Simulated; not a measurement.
**AlAs+ (quartet): correlated methods under varied settings at distance Al1–As2 = 8.827 Å**

Aim: run AlAs+ (quartet) at one geometry under a spread of methods and options, and see what each costs and gives.

Program: an electronic-structure code, Gaussian basis. Level of theory: the settings change from run to run. These are calculated values, not measurements.

16 further runs of the same task are left out: 2 for a known fault of the program, 13 that didn't finish, 1 set aside as unsound or not needed.

**1. The geometry**

The geometry derives from a PBE0/def2-TZVP stationary point (not a proven minimum). One bond is set to the value named and the two fragments are kept rigid. No spin-orbit coupling is included. The filled d shell of As may be among the frozen orbitals whatever the setting's name suggests; the logs give the count.

2 atoms, charge 1, spin multiplicity 4.

Atoms are counted from 1 here; the program's logs count them from 0.

No contacts short enough for the rule that draws bonds.

**2. HF/cc-pVDZ**

File in.yaml:

```yaml
crystal:
  periodic: [false, false, false]
  atoms:
    - {symbol: Al, position_ang: [0.000000, 0.000000, 0.000000]}
    - {symbol: As, position_ang: [0.000000, 0.000000, 8.827000]}
basis:
  gaussian: {orbitals: cc-pVDZ}
total_charge: 1
magnetization: {spin_polarized: true, initial_magnetization: 3}
hamiltonian: {xc: hf}
scf: {lower_state_search: full}
output: {forces: true, orbitals: {seedname: orbitals}}
```

Command:

```bash
dft run in.yaml --threads 1 --pin off --events-out ev --progress --plain --max-ram 2393MiB
```

Standard output:

```text
Functional definition: HF
  name "HF"
  cite "Fock, Z. Phys. 61, 126 (1930) doi:10.1007/BF01340294"
  parent pbe
  exchange = exact_x
  correlation = 0
511 factors; integrals over basis functions are off by at most 8.8e-5 eV
mean field evaluation 1: about -67370.5912 eV, gradient 6.3e0 eV
mean field evaluation 2: about -67370.5950 eV, gradient 6.3e0 eV
mean field evaluation 4: about -67370.9083 eV, gradient 4.1e-1 eV
mean field evaluation 8: about -67370.9109 eV, gradient 4.7e-6 eV
mean field evaluation 16: about -67368.2760 eV, gradient 7.4e0 eV
mean field evaluation 32: about -67358.5893 eV, gradient 1.0e1 eV
mean field evaluation 64: about -67353.8732 eV, gradient 1.5e1 eV
mean field -67370.91086393 eV, -2475.8353086058 hartree, gradient 2.2e-5 eV, S^2 3.750728; 2 other end points of the search recorded, 0 dependent functions left out
the calculation of the forces begins
reference -67370.91086393 eV, -2475.8353086058 hartree; 24, 21 occupied and 21, 24 virtual orbitals, 511 factors
Total energy: -67370.91086393 eV, -2475.8353086058 hartree
Atom 0 at     0.000000     0.000000     0.000000 Å, force    -0.000000    -0.000000     0.001291 eV/Å
Atom 1 at     0.000000     0.000000     8.827000 Å, force     0.000000     0.000000    -0.001291 eV/Å
Dipole moment:     0.000000     0.000000    -6.301858 e Å
```

It took 1.1 s on 1 thread of Arm Neoverse V2, shared host.

From the report: ⟨S²⟩ of the determinant 3.751 (pure quartet: 3.75).

**3. NEVPT2(7,6)/def2-SVP**

File in.yaml:

```yaml
crystal:
  periodic: [false, false, false]
  atoms:
    - {symbol: Al, position_ang: [0.000000, 0.000000, 0.000000]}
    - {symbol: As, position_ang: [0.000000, 0.000000, 8.827000]}
basis:
  gaussian: {orbitals: def2-SVP}
total_charge: 1
magnetization: {spin_polarized: false, initial_magnetization: 3}
correlation: {method: sc_nevpt2, electrons: outside_noble_gas, active_space: {window: {electrons: 7, orbitals: 6}, states: [{multiplicity: 4, weights: [1, 0.5, 1]}, {multiplicity: 6, weights: [1]}]}}
accuracy: high
```

Same command.

Standard output, cut to the lines that bear on the results:

```text
Functional definition: HF
  name "HF"
  cite "Fock, Z. Phys. 61, 126 (1930) doi:10.1007/BF01340294"
  parent pbe
[...]
665 factors; integrals over basis functions are off by at most 4.8e-9 eV
[...]
mean field -67361.82243858 eV, -2475.5013151347 hartree, gradient 1.9e-8 eV, S^2 3.750000; 0 other end points of the search recorded, 0 dependent functions left out
reference -67361.82243858 eV, -2475.5013151347 hartree; 24, 21 occupied and 26, 29 virtual orbitals, 665 factors
state -67362.06957212 eV, -2475.5103971246 hartree
state -67358.11030391 eV, -2475.3648967017 hartree
state -67357.51039617 eV, -2475.3428504991 hartree
state -67362.06957212 eV, -2475.5103971246 hartree; corrected -67364.06003389 eV, -2475.5835452455 hartree
state -67358.11030391 eV, -2475.3648967017 hartree; corrected -67359.82931003 eV, -2475.4280690114 hartree
state -67357.51039617 eV, -2475.3428504991 hartree; corrected -67359.83998197 eV, -2475.4284611981 hartree
state -67358.11030355 eV, -2475.3648966883 hartree
state -67358.11030355 eV, -2475.3648966883 hartree; corrected -67359.82930936 eV, -2475.4280689867 hartree
Total energy: -67361.04113721 eV, -2475.4726028389 hartree
```

It took 3.5 s on 1 thread of Arm Neoverse V2, shared host.

From the report: 32 determinants; active occupations (of the averaged states) 1.99, 1.56, 1.00, 1.00, 0.73, 0.72.

**4. BCCD(T) on ROHF/cc-pVDZ**

File in.yaml:

```yaml
crystal:
  periodic: [false, false, false]
  atoms:
    - {symbol: Al, position_ang: [0.000000, 0.000000, 0.000000]}
    - {symbol: As, position_ang: [0.000000, 0.000000, 8.827000]}
basis:
  gaussian: {orbitals: cc-pVDZ}
total_charge: 1
magnetization: {spin_polarized: false, initial_magnetization: 3}
correlation: {method: bccd_t, electrons: valence}
```

The command is unchanged.

Standard output, cut to the lines that bear on the results:

```text
Functional definition: HF
  name "HF"
  cite "Fock, Z. Phys. 61, 126 (1930) doi:10.1007/BF01340294"
  parent pbe
[...]
511 factors; integrals over basis functions are off by at most 8.8e-5 eV
[...]
mean field -67370.89019577 eV, -2475.8345490652 hartree, gradient 9.5e-6 eV, S^2 3.750000; 0 other end points of the search recorded, 0 dependent functions left out
[...]
14 core orbitals not correlated: weight in the atoms' cores, before any rotation towards them, 1.000 or more for the frozen orbitals, at most 0.000 for the correlated occupied ones
reference -67370.89019577 eV, -2475.8345490652 hartree; 10, 7 occupied and 21, 24 virtual orbitals, 511 factors
second order -2.57798228 eV of doubles, -0.01637102 eV of singles
cycle   1  -3.10768164 eV  change   -5.1e-1 eV  update   6.8e-2
[...]
cycle   8  -3.34441442 eV  change    1.7e-5 eV  update   3.3e-6
perturbative correction -0.03806529 eV, -0.0013988737 hartree
Total energy: -67374.27267548 eV, -2475.9588529017 hartree
```

It took 1.3 s on 1 thread of Arm Neoverse V2, shared host.

From the report: correlation -3.3825 eV; largest double amplitude 0.11.

**5. HF/cc-pVDZ**

Changes to in.yaml since step 4:

```diff
@@ -8,3 +8,4 @@
 total_charge: 1
-magnetization: {spin_polarized: false, initial_magnetization: 3}
-correlation: {method: bccd_t, electrons: valence}
+magnetization: {spin_polarized: true, initial_magnetization: 3}
+hamiltonian: {xc: hf}
+output: {forces: true, orbitals: {seedname: orbitals}}
```

Same command.

Standard output, cut to the lines that bear on the results:

```text
Functional definition: HF
  name "HF"
  cite "Fock, Z. Phys. 61, 126 (1930) doi:10.1007/BF01340294"
  parent pbe
[...]
511 factors; integrals over basis functions are off by at most 8.8e-5 eV
[...]
mean field -67370.91086393 eV, -2475.8353086058 hartree, gradient 2.2e-5 eV, S^2 3.750728; 0 other end points of the search recorded, 0 dependent functions left out
[...]
reference -67370.91086393 eV, -2475.8353086058 hartree; 24, 21 occupied and 21, 24 virtual orbitals, 511 factors
Total energy: -67370.91086393 eV, -2475.8353086058 hartree
Atom 0 at     0.000000     0.000000     0.000000 Å, force    -0.000000    -0.000000     0.001291 eV/Å
Atom 1 at     0.000000     0.000000     8.827000 Å, force     0.000000     0.000000    -0.001291 eV/Å
Dipole moment:     0.000000     0.000000    -6.301858 e Å
```

Wall time 0.75 s (1 thread of Arm Neoverse V2, shared host).

From the report: ⟨S²⟩ of the determinant 3.751 (pure quartet: 3.75).

**6. MP2 on UHF/cc-pVDZ**

File in.yaml:

```yaml
crystal:
  periodic: [false, false, false]
  atoms:
    - {symbol: Al, position_ang: [0.000000, 0.000000, 0.000000]}
    - {symbol: As, position_ang: [0.000000, 0.000000, 8.827000]}
basis:
  gaussian: {orbitals: cc-pVDZ, point_charges: [{charge: 0.50, position_ang: [4.976, 0.705, -0.398]}]}
total_charge: 1
magnetization: {spin_polarized: true, initial_magnetization: 3}
correlation: {method: mp2, electrons: outside_noble_gas}
```

The command is unchanged.

Standard output:

```text
Functional definition: HF
  name "HF"
  cite "Fock, Z. Phys. 61, 126 (1930) doi:10.1007/BF01340294"
  parent pbe
  exchange = exact_x
  correlation = 0
511 factors; integrals over basis functions are off by at most 8.8e-5 eV
mean field evaluation 1: about -67369.1763 eV, gradient 6.3e0 eV
mean field evaluation 2: about -67369.1801 eV, gradient 6.3e0 eV
mean field evaluation 4: about -67369.4937 eV, gradient 4.1e-1 eV
mean field evaluation 8: about -67369.4963 eV, gradient 1.8e-6 eV
mean field evaluation 16: about -67367.9343 eV, gradient 5.7e0 eV
mean field -67369.49629383 eV, -2475.7833241134 hartree, gradient 2.2e-6 eV, S^2 3.750729; 4 other end points of the search recorded, 0 dependent functions left out
19 core orbitals not correlated: weight in the atoms' cores, before any rotation towards them, 1.000 or more for the frozen orbitals, at most 0.000 for the correlated occupied ones
reference -67369.49629383 eV, -2475.7833241134 hartree; 5, 2 occupied and 21, 24 virtual orbitals, 511 factors
second order -2.16871640 eV of doubles, -0.00000000 eV of singles
Total energy: -67371.66501023 eV, -2475.8630229713 hartree
```

Wall time 0.6 s (1 thread of Arm Neoverse V2, shared host).

From the report: ⟨S²⟩ of the determinant 3.751 (pure quartet: 3.75).

**7. BCCD on UHF/cc-pVDZ**

File in.yaml:

```yaml
crystal:
  periodic: [false, false, false]
  atoms:
    - {symbol: Al, position_ang: [0.000000, 0.000000, 0.000000]}
    - {symbol: As, position_ang: [0.000000, 0.000000, 8.827000]}
basis:
  gaussian: {orbitals: cc-pVDZ}
total_charge: 1
magnetization: {spin_polarized: true, initial_magnetization: 3}
correlation: {method: bccd, electrons: valence, diis_vectors: 12}
scf: {lower_state_search: full}
```

Same command.

Standard output, cut to the lines that bear on the results:

```text
Functional definition: HF
  name "HF"
  cite "Fock, Z. Phys. 61, 126 (1930) doi:10.1007/BF01340294"
  parent pbe
[...]
511 factors; integrals over basis functions are off by at most 8.8e-5 eV
[...]
mean field -67370.91086393 eV, -2475.8353086058 hartree, gradient 2.1e-6 eV, S^2 3.750728; 4 other end points of the search recorded, 0 dependent functions left out
14 core orbitals not correlated: weight in the atoms' cores, before any rotation towards them, 1.000 or more for the frozen orbitals, at most 0.000 for the correlated occupied ones
reference -67370.91086393 eV, -2475.8353086058 hartree; 10, 7 occupied and 21, 24 virtual orbitals, 511 factors
second order -2.57299855 eV of doubles, -0.00000000 eV of singles
cycle   1  -3.08598691 eV  change   -5.1e-1 eV  update   6.8e-2
[...]
cycle   8  -3.32387128 eV  change    2.0e-5 eV  update   3.4e-6
Total energy: -67374.23473521 eV, -2475.9574586225 hartree
```

Run time: 1.4 s. Hardware: 1 thread of Arm Neoverse V2, shared host.

From the report: ⟨S²⟩ of the determinant 3.751 (pure quartet: 3.75); correlation -3.3239 eV; largest double amplitude 0.11.

**8. NEVPT2(3,9)/def2-mTZVP**

File in.yaml:

```yaml
crystal:
  periodic: [false, false, false]
  atoms:
    - {symbol: Al, position_ang: [0.000000, 0.000000, 0.000000]}
    - {symbol: As, position_ang: [0.000000, 0.000000, 8.827000]}
basis:
  gaussian: {orbitals: def2-mTZVP, fitting: {mean_field: def2-universal-jkfit}}
total_charge: 1
magnetization: {spin_polarized: false, initial_magnetization: 3}
hamiltonian: {pseudopotentials: {relativity: scalar}}
correlation: {method: sc_nevpt2, electrons: outside_noble_gas, active_space: {window: {electrons: 3, orbitals: 9}}}
```

The command is unchanged.

Standard output, cut to the lines that bear on the results:

```text
Functional definition: HF
  name "HF"
  cite "Fock, Z. Phys. 61, 126 (1930) doi:10.1007/BF01340294"
  parent pbe
[...]
394 factors; integrals over basis functions are off by at most 8.8e-2 eV
[...]
mean field -67912.02097550 eV, -2495.7207384283 hartree, gradient 3.0e-6 eV, S^2 3.750000; 0 other end points of the search recorded, 0 dependent functions left out
reference -67912.02097550 eV, -2495.7207384283 hartree; 24, 21 occupied and 34, 37 virtual orbitals, 394 factors
state -67912.37320124 eV, -2495.7336824856 hartree
state -67912.37320124 eV, -2495.7336824856 hartree; corrected -67914.29050170 eV, -2495.8041419780 hartree
the orbitals are reached from a further start. From the first start the search ends at -67912.37320110 eV, -2495.7336824807 hartree
WARN: 1 active orbitals are nearly empty or full. The corrections depend on them more than the energy does, and are more stable in an active space without them
Total energy: -67914.29050170 eV, -2495.8041419780 hartree
Relativity: scalar
```

Run time: 6.5 s. Hardware: 1 thread of Arm Neoverse V2, shared host.

From the report: 24 determinants; active occupations 0.99, 0.99, 0.99, 0.00, 0.00, 0.00, 0.00, 0.00, 0.00. The report marks this result as in doubt.

**9. HF/6-31G***

File in.yaml:

```yaml
crystal:
  periodic: [false, false, false]
  atoms:
    - {symbol: Al, position_ang: [0.000000, 0.000000, 0.000000]}
    - {symbol: As, position_ang: [0.000000, 0.000000, 8.827000]}
basis:
  gaussian: {orbitals: "6-31G*"}
total_charge: 1
magnetization: {spin_polarized: true, initial_magnetization: 3}
hamiltonian: {xc: hf}
scf: {lower_state_search: off}
output: {orbitals: {seedname: orbitals}}
```

The command is unchanged.

Standard output:

```text
Functional definition: HF
  name "HF"
  cite "Fock, Z. Phys. 61, 126 (1930) doi:10.1007/BF01340294"
  parent pbe
  exchange = exact_x
  correlation = 0
these checks for a lower state are left out or cut short: stability, starts, cluster_reference, orbital_swaps, neighbouring_geometries, increment
496 factors; integrals over basis functions are off by at most 8.4e-5 eV
mean field evaluation 1: about -67363.0003 eV, gradient 8.3e0 eV
mean field evaluation 2: about -67363.0101 eV, gradient 8.3e0 eV
mean field evaluation 4: about -67363.3594 eV, gradient 6.2e-1 eV
mean field evaluation 8: about -67363.3655 eV, gradient 9.8e-4 eV
mean field -67363.36551671 eV, -2475.5580222100 hartree, gradient 7.9e-6 eV, S^2 3.751058; 0 other end points of the search recorded, 0 dependent functions left out
reference -67363.36551671 eV, -2475.5580222100 hartree; 24, 21 occupied and 30, 33 virtual orbitals, 496 factors
Total energy: -67363.36551671 eV, -2475.5580222100 hartree
Checks for a lower state left out: stability, starts, cluster_reference, orbital_swaps, neighbouring_geometries, increment
```

Run time: 0.36 s. Hardware: 1 thread of Arm Neoverse V2, shared host.

From the report: ⟨S²⟩ of the determinant 3.751 (pure quartet: 3.75).

**10. CASCI(5,7)/cc-pVDZ**

File in.yaml:

```yaml
crystal:
  periodic: [false, false, false]
  atoms:
    - {symbol: Al, position_ang: [0.000000, 0.000000, 0.000000]}
    - {symbol: As, position_ang: [0.000000, 0.000000, 8.827000]}
basis:
  gaussian: {orbitals: cc-pVDZ}
total_charge: 1
magnetization: {spin_polarized: false, initial_magnetization: 3}
correlation: {active_space: {window: {electrons: 5, orbitals: 7}, fixed_orbitals: true}}
```

The command is unchanged.

Standard output:

```text
Functional definition: HF
  name "HF"
  cite "Fock, Z. Phys. 61, 126 (1930) doi:10.1007/BF01340294"
  parent pbe
  exchange = exact_x
  correlation = 0
511 factors; integrals over basis functions are off by at most 8.8e-5 eV
mean field evaluation 1: about -67370.7156 eV, gradient 6.6e0 eV
mean field evaluation 2: about -67370.7171 eV, gradient 6.6e0 eV
mean field evaluation 4: about -67370.7139 eV, gradient 5.7e0 eV
mean field evaluation 8: about -67370.8869 eV, gradient 2.8e-1 eV
mean field -67370.89019577 eV, -2475.8345490652 hartree, gradient 9.5e-6 eV, S^2 3.750000; 0 other end points of the search recorded, 0 dependent functions left out
reference -67370.89019577 eV, -2475.8345490652 hartree; 24, 21 occupied and 21, 24 virtual orbitals, 511 factors
state -67371.44178515 eV, -2475.8548196008 hartree
Total energy: -67371.44178515 eV, -2475.8548196008 hartree
```

It took 0.36 s on 1 thread of Arm Neoverse V2, shared host.

From the report: 68 determinants; active occupations 1.93, 1.00, 1.00, 1.00, 0.02, 0.02, 0.02.

**11. The runs in one table**

Where basis and cores are those of an earlier FCI/cc-pVDZ run (-67373.8600 eV), and the state is the same kind, the miss against it is given. † marks a result that the program doubts.

| level | correlated | functions | energy (eV) | from FCI (meV) | time |
| --- | --- | --- | --- | --- | --- |
| HF/cc-pVDZ |  | 45 | -67370.9109 | 2949.1 | 1.1 s |
| NEVPT2(7,6)/def2-SVP (mean of several states) | outside noble gas | 50 | -67361.0411 |  | 3.5 s |
| BCCD(T) on ROHF/cc-pVDZ | valence | 45 | -67374.2727 |  | 1.3 s |
| HF/cc-pVDZ |  | 45 | -67370.9109 | 2949.1 | 0.75 s |
| MP2 on UHF/cc-pVDZ (beside a point charge) | outside noble gas | 45 | -67371.6650 |  | 0.6 s |
| BCCD on UHF/cc-pVDZ | valence | 45 | -67374.2347 |  | 1.4 s |
| NEVPT2(3,9)/def2-mTZVP (relativity set) † | outside noble gas | 58 | -67914.2905 |  | 6.5 s |
| HF/6-31G* |  | 54 | -67363.3655 |  | 0.36 s |
| CASCI(5,7)/cc-pVDZ |  | 45 | -67371.4418 | 2418.2 | 0.36 s |

**12. Summary of results**

| quantity | value |
| --- | --- |
| runs | 9 |
| quickest | HF/6-31G*, 0.36 s |
| slowest | NEVPT2(3,9)/def2-mTZVP (relativity set) †, 6.5 s |

What this shows: Total energies in different bases, with other cores or another treatment of relativity can't be set against each other. NEVPT2(3,9)/def2-mTZVP (relativity set) † took 18 times as long as HF/6-31G*; the jobs differ in more than the method. Hartree-Fock, CASSCF and CASCI lack dynamic correlation by design.
